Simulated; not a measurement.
# RbBr: response to strain

RbBr is deformed so: equal xx and yy strain of +2 %. What stress and forces result, by LAPW, PAW and all-electron datasets made for the crystal?

Method: DFT PBEsol, scalar-relativistic.

## (1) Starting point

It takes space group Fm-3m (No. 225, cubic). Conventional cell: a = 6.855 Å, b = 6.855 Å, c = 6.855 Å, α = 90.00°, β = 90.00°, γ = 90.00°. Rb (site symmetry m-3m) has 6 Br at 3.43 Å as nearest neighbours. Br (site symmetry m-3m) is surrounded by 6 Rb at 3.43 Å.

Coordinates:

```xyz
2
Lattice="0.0000 3.4275 3.4275 3.4275 0.0000 3.4275 3.4275 3.4275 0.0000" Properties=species:S:1:pos:R:3 pbc="T T T"
Rb    0.0000    0.0000    0.0000
Br    3.4275    3.4275    3.4275
```

Atoms are numbered in the order of the input: Rb1, Br2.

## (2) After the deformation

Space group Fm-3m before, I4/mmm after.

## (3) LAPW, all electrons

The input, input.yaml:

```yaml
crystal:
  lattice:
    - [0.0, 3.49605, 3.4275]
    - [3.49605, 0.0, 3.4275]
    - [3.49605, 3.49605, 0.0]
  atoms:
    - { symbol: Rb, position: [0.0, 0.0, 0.0] }
    - { symbol: Br, position: [0.5, 0.5, 0.5] }
kpoints:
  mp_grid: { grid: [7, 7, 7] }
  band_path:
    path:
      - [0.0, 0.0, 0.0]
      - [0.0, 0.5, 0.5]
      - [0.25, 0.75, 0.5]
      - [0.0, 0.5, 0.0]
      - [0.0, 0.0, 0.0]
      - [0.5, 0.5, 0.0]
      - [0.38005, 0.61995, 0.0]
      - [-0.38005, 0.38005, 0.0]
      - [0.0, 0.0, 0.0]
    npoints: 5
scf:
  occupations: { method: fermi_dirac, width: 0.03 }
hamiltonian:
  xc: pbesol
  pseudopotentials: { kind: all_electron, lapw: { basis_error: 0.001 } }
output:
  forces: true
  stress: true
  eigenvalues: true
```

The run is started by

```sh
> dft run input.yaml --threads 1 --pin off --max-ram 3072MiB --backend cpu --events-out ev --progress --plain --runs-dir out
```

Log, cut to the lines that bear on the results:

```text
LAPW: plane waves up to 5.587 Å⁻¹, error target 1.0e-3 eV per atom; small_component_spin mean_spin; Br in spheres of 1.691 Å, 23 of its electrons in bands, Dirac shells []; Rb in spheres of 1.736 Å, 25 of its electrons in bands, Dirac shells []
[...]
Pseudopotentials: kind: all_electron
Pseudopotential: Rb, LAPW, valence charge 25, Koelling and Harmon's equation, gaussian nucleus
Pseudopotential: Br, LAPW, valence charge 23, Koelling and Harmon's equation, gaussian nucleus
Functional definition: PBEsol
[...]
Crystal: 2 atoms, lattice volume = 83.784 Å³
Basis set: ecut = 118.94157685333899 eV, 259 PW (Γ), exchange–correlation at level 2
Bands: 29, of which v1, the nominal top of the filled ones, is band 24 counted from 1 (23 counted from 0)
Symmetry: 16 space group operations
Space group: I4/mmm (ITA 139), of the structure as read, at distance tolerance 4.4e-5 Å
k-points: 40 of 343
[...]
SCF iter   1: F=—  HF=-151954.414848 eV  |F-HF|=—  |Δ(HF+E_count)|=         —  Δρ=1.30e-2  dr2=4.08e-1  ethr=8.50e-4  ⟨swp⟩=2.2  Hψ=6811  notcnv=0
[...]
SCF iter   7: F=-151954.215043 eV  HF=-151954.215043 eV  |F-HF|=5.47e-9  |Δ(HF+E_count)|=   4.45e-7  Δρ=1.81e-6  dr2=5.65e-9  ethr=3.75e-11  ⟨swp⟩=3.0  Hψ=3782  notcnv=0
[...]
NSCF: frozen V_eff on 41 k-points
SCF converged after 7 iterations
Free energy (F): -151954.215043 eV
[...]
E sigma→0 (E₀):  -151954.215043 eV
Fermi energy:    4.366179 eV
[...]
--- Forces (eV/Å), atoms counted from 1 ---
  atom   1  Rb     0.00000000     0.00000000     0.00000000
  atom   2  Br     0.00000000     0.00000000    -0.00000000
[...]
--- Stress (GPa, compression-positive) ---
       -0.688612       0.000000       0.000000
        0.000000      -0.688612       0.000000
        0.000000       0.000000      -0.223145
  P = ⅓ Tr σ = -0.5335 GPa (-5.335 kbar)
--- Band table (eV; the first three rows and the last of 40) ---
[...]
```

Run time: 9.4 s. Hardware: 1 thread of Arm Neoverse V2, shared host; peak memory 0.27 GiB.

This run gives: pressure -0.53 GPa; gap 4.11 eV, direct at Γ.

## (4) Frozen-core PAW

The input, input.yaml:

```yaml
crystal:
  lattice:
    - [0.0, 3.49605, 3.4275]
    - [3.49605, 0.0, 3.4275]
    - [3.49605, 3.49605, 0.0]
  atoms:
    - { symbol: Rb, position: [0.0, 0.0, 0.0] }
    - { symbol: Br, position: [0.5, 0.5, 0.5] }
kpoints:
  mp_grid: { grid: [7, 7, 7] }
scf:
  occupations: { method: fermi_dirac, width: 0.03 }
hamiltonian:
  xc: pbesol
  pseudopotentials: { kind: paw }
output:
  forces: true
  stress: true
  eigenvalues: true
  efg: { contact_densities: true }
  write_density: true
  write_potential: true
  elf: true
  volumetric_format: npy
```

The run is started by

```sh
> dft run input.yaml --threads 1 --pin off --max-ram 3072MiB --backend cpu --events-out ev --progress --plain --runs-dir out
```

Log, cut to the lines that bear on the results:

```text
Rb: output.efg is read without spin–orbit coupling, which moves field gradients at and beside such atoms by some per cent and up to a factor of two; PAW files take it under magnetization.noncollinear and magnetization.spin_orbit
[...]
Pseudopotentials: kind: paw
Pseudopotential: Rb, paw, valence charge 9, recommended cutoff 420 eV (normal)
Pseudopotential: Br, paw, valence charge 7, recommended cutoff 420 eV (normal)
[... 1 set-up line as earlier in the session ...]
[...]
Crystal: 2 atoms, lattice volume = 83.784 Å³
Basis set: ecut = 420 eV, 1647 PW (Γ), exchange–correlation on 72×72×72 points (8 copies of the dense FFT grid, shifted against one another)
Bands: 12, of which v1, the nominal top of the filled ones, is band 8 counted from 1 (7 counted from 0)
[... 2 set-up lines as earlier in the session ...]
k-points: 40 of 343
[...]
Fermi energy:    2.959919 eV
[...]
--- Forces (eV/Å), atoms counted from 1 ---
  atom   1  Rb    -0.00000000     0.00000000     0.00000000
  atom   2  Br     0.00000000     0.00000000    -0.00000000
[...]
--- Stress (GPa, compression-positive) ---
       -0.687360       0.000000       0.000000
        0.000000      -0.687360       0.000000
        0.000000       0.000000      -0.221865
  P = ⅓ Tr σ = -0.5322 GPa (-5.322 kbar)
--- PAW observables at the nuclei: V_zz in 10²¹ V/m², potentials from the cell's mean, atoms counted from 1 ---
  atom   1  Rb V_zz =    -0.687081   η = 0.0000   by run symmetry: allowed
            electrostatic potential = -5302.852217 V   contact ρ = 361342.376071 e/Å³
  atom   2  Br V_zz =    -0.369856   η = 0.0000   by run symmetry: allowed
            electrostatic potential = -4904.879132 V   contact ρ = 292707.869908 e/Å³
--- Band table (eV; the first three rows and the last of 40) ---
  k-point 0: bands = ["-23.5784", "-11.2936", "-7.6589", "-7.6556", "-7.6556", "0.8568", "0.8568", "0.8754", "4.9881", "8.0242", "8.0242", "8.1442"]
[...]
```

It took 4.3 s on 1 thread of Arm Neoverse V2, shared host; peak memory 0.38 GiB.

Result: pressure -0.53 GPa; gap on the k mesh 4.11 eV (an odd mesh misses the zone boundary); Vzz Rb1 -0.69 (η = 0.00), Br2 -0.37 (η = 0.00) (10²¹ V/m²).

The fields are shown in the conventional cell of this run's space group, carried over from its grid by interpolation.

Density in a lattice plane of the grid's cell (edges 4.94 and 6.86 Å, at 0.000 of the third edge), which holds Rb and Br.

Values in e/Å³, 12 rows by 8 columns:
```
1.98 1.10 0.12 0.01 0.01 0.01 0.12 1.10
0.36 0.17 0.03 0.01 0.01 0.01 0.03 0.17
0.09 0.06 0.02 0.01 0.00 0.01 0.02 0.06
0.41 0.24 0.07 0.01 0.01 0.01 0.07 0.24
1.12 0.90 0.19 0.03 0.01 0.03 0.19 0.90
0.05 1.13 0.29 0.04 0.01 0.04 0.29 1.13
1.12 0.90 0.19 0.03 0.01 0.03 0.19 0.90
0.41 0.24 0.07 0.01 0.01 0.01 0.07 0.24
0.09 0.06 0.02 0.01 0.00 0.01 0.02 0.06
0.36 0.17 0.03 0.01 0.01 0.01 0.03 0.17
1.98 1.10 0.12 0.01 0.01 0.01 0.12 1.10
0.86 1.89 0.23 0.02 0.01 0.02 0.23 1.89
```
Columns run along the first of these edges and rows up along the second, over one cell in 8 and 12 even steps from the bottom left corner. Atoms in the plane (fractional): Rb at (0.00, 0.00), Br at (0.00, 0.50).

ELF in the same plane.

Values, 12 rows by 8 columns:
```
0.78 0.87 0.44 0.01 0.01 0.01 0.44 0.87
0.62 0.42 0.06 0.00 0.00 0.00 0.06 0.42
0.12 0.10 0.05 0.01 0.00 0.01 0.05 0.10
0.82 0.77 0.53 0.09 0.00 0.09 0.53 0.77
0.59 0.87 0.76 0.23 0.01 0.23 0.76 0.87
0.04 0.66 0.80 0.29 0.01 0.29 0.80 0.66
0.59 0.87 0.76 0.23 0.01 0.23 0.76 0.87
0.82 0.77 0.53 0.09 0.00 0.09 0.53 0.77
0.12 0.10 0.05 0.01 0.00 0.01 0.05 0.10
0.62 0.42 0.06 0.00 0.00 0.00 0.06 0.42
0.78 0.87 0.44 0.01 0.01 0.01 0.44 0.87
0.01 0.82 0.61 0.01 0.01 0.01 0.61 0.82
```
Columns run along the first of these edges and rows up along the second, over one cell in 8 and 12 even steps from the bottom left corner. Atoms in the plane (fractional): Rb at (0.00, 0.00), Br at (0.00, 0.50).

Both are smooth fields of the valence electrons: close to the nuclei they are not physical.

Outside the cores ELF peaks at 0.88 in the shell around Br, 0.9 Å from Br.

## (5) Datasets made for this crystal

input.yaml, as its differences from that of step 4:

```diff
@@ -14,3 +14,3 @@
   xc: pbesol
-  pseudopotentials: { kind: paw }
+  pseudopotentials: { kind: all_electron, datasets: crystal }
 output:
@@ -20,5 +20 @@
   efg: { contact_densities: true }
-  write_density: true
-  write_potential: true
-  elf: true
-  volumetric_format: npy
```

The run is started by

```sh
> dft run input.yaml --threads 1 --pin off --max-ram 3072MiB --backend cpu --events-out ev --progress --plain --runs-dir out
```

Log, cut to the lines that bear on the results:

```text
[...]
Rb: output.efg is read without spin–orbit coupling, which moves field gradients at and beside such atoms by some per cent and up to a factor of two; PAW files take it under magnetization.noncollinear and magnetization.spin_orbit
[...]
[... 1 set-up line as earlier in the session ...]
Pseudopotential: Rb, paw, valence charge 9, recommended cutoff 200 eV (normal), Koelling and Harmon's equation, gaussian nucleus
Pseudopotential: Br, paw, valence charge 7, recommended cutoff 200 eV (normal), Koelling and Harmon's equation, gaussian nucleus
[... 1 set-up line as earlier in the session ...]
[...]
Crystal: 2 atoms, lattice volume = 83.784 Å³
Basis set: ecut = 200 eV, 535 PW (Γ), exchange–correlation on 48×48×48 points (8 copies of the dense FFT grid, shifted against one another)
Bands: 12, of which v1, the nominal top of the filled ones, is band 8 counted from 1 (7 counted from 0)
[... 1 set-up line as earlier in the session ...]
[...]
--- Forces (eV/Å), atoms counted from 1 ---
  atom   1  Rb    -0.00000000     0.00000000     0.00000000
  atom   2  Br     0.00000000     0.00000000     0.00000000
[...]
--- Stress (GPa, compression-positive) ---
       -0.688736       0.000000       0.000000
        0.000000      -0.688736       0.000000
        0.000000       0.000000      -0.223562
  P = ⅓ Tr σ = -0.5337 GPa (-5.337 kbar)
--- PAW observables at the nuclei: V_zz in 10²¹ V/m², potentials from the cell's mean, atoms counted from 1 ---
  atom   1  Rb V_zz =    -0.683075   η = 0.0000   by run symmetry: allowed
            electrostatic potential = -5300.982494 V   contact ρ = 361411.367664 e/Å³
  atom   2  Br V_zz =    -0.374037   η = 0.0000   by run symmetry: allowed
            electrostatic potential = -4902.938116 V   contact ρ = 292779.365259 e/Å³
--- Band table (eV; the first three rows and the last of 40) ---
  k-point 0: bands = ["-22.1718", "-9.8904", "-6.2527", "-6.2494", "-6.2494", "2.2624", "2.2624", "2.2810", "6.3942", "9.4310"]
[...]
```

It took 3.9 s on 1 thread of Arm Neoverse V2, shared host; peak memory 0.38 GiB.

Result: pressure -0.53 GPa; gap on the k mesh 4.11 eV (an odd mesh misses the zone boundary); Vzz Rb1 -0.68 (η = 0.00), Br2 -0.37 (η = 0.00) (10²¹ V/m²).

## (6) Side by side

Stress (GPa, compression positive):

```csv
method,xx,yy,zz,yz,xz,xy
LAPW,-0.69,-0.69,-0.22,0.00,0.00,0.00
PAW,-0.69,-0.69,-0.22,0.00,0.00,0.00
crystal datasets,-0.69,-0.69,-0.22,0.00,0.00,0.00
```

| method | pressure (GPa) | gap on the k mesh (eV) | Vzz Rb1 (10²¹ V/m²) | Vzz Br2 (10²¹ V/m²) | SCF cycles, all passes |
| --- | --- | --- | --- | --- | --- |
| LAPW | -0.53 | 4.11 | – | – | 7 |
| PAW | -0.53 | 4.11 | -0.69 | -0.37 | 6 |
| crystal datasets | -0.53 | 4.11 | -0.68 | -0.37 | 7 |

## (7) Outcome

| quantity | value |
| --- | --- |
| pressure | LAPW -0.53, PAW -0.53, crystal datasets -0.53 GPa |
| largest shear or deviatoric stress (LAPW) | 0.31 GPa |

In words: The largest part of the stress beyond the pressure is 0.31 GPa in size, in the zz component; the atoms are carried along and not relaxed. No run of the undeformed cell stands beside it, so the pressure holds what the given cell had before the change. PAW: stress within 0.01 GPa of LAPW. Crystal datasets: stress within 0.01 GPa of LAPW.
